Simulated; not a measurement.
Program: an electronic-structure code.

The input (input.yaml):

```yaml
crystal:
  lattice:
    - [-10.067, 0.0, 0.0]
    - [0.0, -8.7549, 0.0]
    - [0.0, 0.0, 8.2118]
  atoms:
    - { symbol: Si, position: [0.4832883, 0.3281019, 0.5651339] }
    - { symbol: Si, position: [0.5217342, 0.670569, 0.0606489] }
    - { symbol: Si, position: [0.5235747, 0.3375721, 0.9422088] }
    - { symbol: Si, position: [0.4743958, 0.6672457, 0.4342366] }
    - { symbol: O, position: [0.4959893, 0.6663035, 0.2538842] }
    - { symbol: O, position: [0.5012474, 0.3232904, 0.7494927] }
    - { symbol: O, position: [0.4648248, 0.5068701, 0.5011263] }
    - { symbol: O, position: [0.529104, 0.508641, -0.0023568] }
    - { symbol: O, position: [0.5967016, 0.2526202, 0.4743461] }
    - { symbol: O, position: [0.4104379, 0.7510846, 0.9787981] }
    - { symbol: O, position: [0.4061494, 0.2506404, 0.0211382] }
    - { symbol: O, position: [0.5880484, 0.7533812, 0.5228241] }
    - { symbol: Si, position: [0.2288015, 0.8309926, 0.5655344] }
    - { symbol: Si, position: [0.2705791, 0.165741, 0.0648954] }
    - { symbol: Si, position: [0.2735853, 0.8306715, 0.9340857] }
    - { symbol: Si, position: [0.2267492, 0.1642361, 0.4339902] }
    - { symbol: O, position: [0.2476789, 0.1674118, 0.2455241] }
    - { symbol: O, position: [0.2550752, 0.8371621, 0.7461784] }
    - { symbol: O, position: [0.2196999, -0.0008484, 0.5044872] }
    - { symbol: O, position: [0.2725883, 0.0016401, -0.0074503] }
    - { symbol: O, position: [0.3474899, 0.7547592, 0.4745772] }
    - { symbol: O, position: [0.1585623, 0.2478262, 0.9715864] }
    - { symbol: O, position: [0.3437934, 0.2530735, 0.5224132] }
    - { symbol: Si, position: [0.9787648, 0.3255697, 0.5616103] }
    - { symbol: Si, position: [0.0228487, 0.6647908, 0.0630929] }
    - { symbol: Si, position: [0.0176705, 0.3369413, 0.9369644] }
    - { symbol: Si, position: [0.9785773, 0.6674853, 0.4409546] }
    - { symbol: O, position: [0.0018208, 0.6752425, 0.2502396] }
    - { symbol: O, position: [0.003137, 0.3294042, 0.7508114] }
    - { symbol: O, position: [0.9644166, 0.4981627, 0.4969596] }
    - { symbol: O, position: [0.0282684, 0.4963583, 0.0002916] }
    - { symbol: O, position: [0.0931502, 0.2487295, 0.475593] }
    - { symbol: O, position: [0.9096979, 0.7480655, 0.9785502] }
    - { symbol: O, position: [0.9112172, 0.2441206, 0.022981] }
    - { symbol: O, position: [0.0923744, 0.7516699, 0.5272445] }
    - { symbol: Si, position: [0.7336856, 0.8328602, 0.5643323] }
    - { symbol: Si, position: [0.7733326, 0.172842, 0.057675] }
    - { symbol: Si, position: [0.7723012, 0.8279099, 0.9306393] }
    - { symbol: Si, position: [0.7287813, 0.1660853, 0.4386173] }
    - { symbol: O, position: [0.7483288, 0.1644508, 0.2529056] }
    - { symbol: O, position: [0.7543097, 0.8324326, 0.7461003] }
    - { symbol: O, position: [0.7205894, -0.0052841, 0.5038775] }
    - { symbol: O, position: [0.7723307, -0.0048669, 0.0041554] }
    - { symbol: O, position: [0.8398542, 0.7499482, 0.4767844] }
    - { symbol: O, position: [0.6550191, 0.2494012, 0.9795173] }
    - { symbol: O, position: [0.6595703, 0.7512433, 0.018968] }
    - { symbol: O, position: [0.8373689, 0.2523805, 0.5261546] }
total_charge: -2
basis:
  ecutwfc: 420.0
kpoints:
  mp_grid: { grid: [2, 2, 2] }
hamiltonian:
  xc: pbe
  pseudopotentials: { kind: paw, paw: { folder: soft_1 } }
scf:
  occupations: { method: gaussian, width: 0.05 }
  lower_state_search: "off"
  max_iter: 51
neb:
  images: 3
  f_tol: 0.05
  max_iterations: 8
  order_check: false
  final_atoms:
    - { symbol: Si, position: [0.47705, 0.3328, 0.5623] }
    - { symbol: Si, position: [0.52295, 0.6672, 0.0623] }
    - { symbol: Si, position: [0.52295, 0.3328, 0.9377] }
    - { symbol: Si, position: [0.47705, 0.6672, 0.4377] }
    - { symbol: O, position: [0.5, 0.6685, 0.25] }
    - { symbol: O, position: [0.5, 0.3315, 0.75] }
    - { symbol: O, position: [0.47065, 0.5, 0.5] }
    - { symbol: O, position: [0.52935, 0.5, 0.0] }
    - { symbol: O, position: [0.59305, 0.2478, 0.4771] }
    - { symbol: O, position: [0.40695, 0.7522, 0.9771] }
    - { symbol: O, position: [0.40695, 0.2478, 0.0229] }
    - { symbol: O, position: [0.59305, 0.7522, 0.5229] }
    - { symbol: Si, position: [0.22705, 0.8328, 0.5623] }
    - { symbol: Si, position: [0.27295, 0.1672, 0.0623] }
    - { symbol: Si, position: [0.27295, 0.8328, 0.9377] }
    - { symbol: Si, position: [0.22705, 0.1672, 0.4377] }
    - { symbol: O, position: [0.25, 0.1685, 0.25] }
    - { symbol: O, position: [0.25, 0.8315, 0.75] }
    - { symbol: O, position: [0.22065, 0.0, 0.5] }
    - { symbol: O, position: [0.27935, 0.0, 0.0] }
    - { symbol: O, position: [0.34305, 0.7478, 0.4771] }
    - { symbol: O, position: [0.15695, 0.2522, 0.9771] }
    - { symbol: O, position: [0.34305, 0.2522, 0.5229] }
    - { symbol: Si, position: [0.97705, 0.3328, 0.5623] }
    - { symbol: Si, position: [0.02295, 0.6672, 0.0623] }
    - { symbol: Si, position: [0.02295, 0.3328, 0.9377] }
    - { symbol: Si, position: [0.97705, 0.6672, 0.4377] }
    - { symbol: O, position: [0.0, 0.6685, 0.25] }
    - { symbol: O, position: [0.0, 0.3315, 0.75] }
    - { symbol: O, position: [0.97065, 0.5, 0.5] }
    - { symbol: O, position: [0.15695, 0.7478, 0.0229] }
    - { symbol: O, position: [0.09305, 0.2478, 0.4771] }
    - { symbol: O, position: [0.90695, 0.7522, 0.9771] }
    - { symbol: O, position: [0.90695, 0.2478, 0.0229] }
    - { symbol: O, position: [0.09305, 0.7522, 0.5229] }
    - { symbol: Si, position: [0.72705, 0.8328, 0.5623] }
    - { symbol: Si, position: [0.77295, 0.1672, 0.0623] }
    - { symbol: Si, position: [0.77295, 0.8328, 0.9377] }
    - { symbol: Si, position: [0.72705, 0.1672, 0.4377] }
    - { symbol: O, position: [0.75, 0.1685, 0.25] }
    - { symbol: O, position: [0.75, 0.8315, 0.75] }
    - { symbol: O, position: [0.72065, 0.0, 0.5] }
    - { symbol: O, position: [0.77935, 0.0, 0.0] }
    - { symbol: O, position: [0.84305, 0.7478, 0.4771] }
    - { symbol: O, position: [0.65695, 0.2522, 0.9771] }
    - { symbol: O, position: [0.65695, 0.7478, 0.0229] }
    - { symbol: O, position: [0.84305, 0.2522, 0.5229] }
  n_images: 5
```

Run as:

```bash
$ dft run input.yaml --threads 4 --pin off --max-ram 10240MiB --backend cpu --events-out ev --progress --plain --runs-dir out
```

Q: What does the program answer?

A: The input was rejected before any iteration.

```
Error: YAML parse error: error: line 119 column 3: unknown field `n_images`, expected one of images, spring, climbing, order_check, relax_end_points, f_tol, exx_force_gate, max_iterations, max_displacement, density_extrapolation, optimiser, initial_path, freeze_fraction, magnetization_jump, magnetization_bend, levels_near_fermi, parallel_images, constraints, final_atoms
   --> <input>:119:3
    |
117 |     - { symbol: O, position: [0.65695, 0.7478, 0.0229] }
118 |     - { symbol: O, position: [0.84305, 0.2522, 0.5229] }
119 |   n_images: 5
    |   ^ unknown field `n_images`, expected one of images, spring, climbing, order_check, relax_end_points, f_tol, exx_force_gate, max_iterations, max_displacement, density_extrapolation, optimiser, initial_path, freeze_fraction, magnetization_jump, magnetization_bend, levels_near_fermi, parallel_images, constraints, final_atoms
120 | checkpoint: { write: ck, compress: false, write_wavefunctions: fals…
```

The PBE path search behind this (47 atoms in its input) lasted 0.02 s of wall time on 4 threads of Arm Neoverse V2. The host was shared, so the time is rough. The program was a development build.
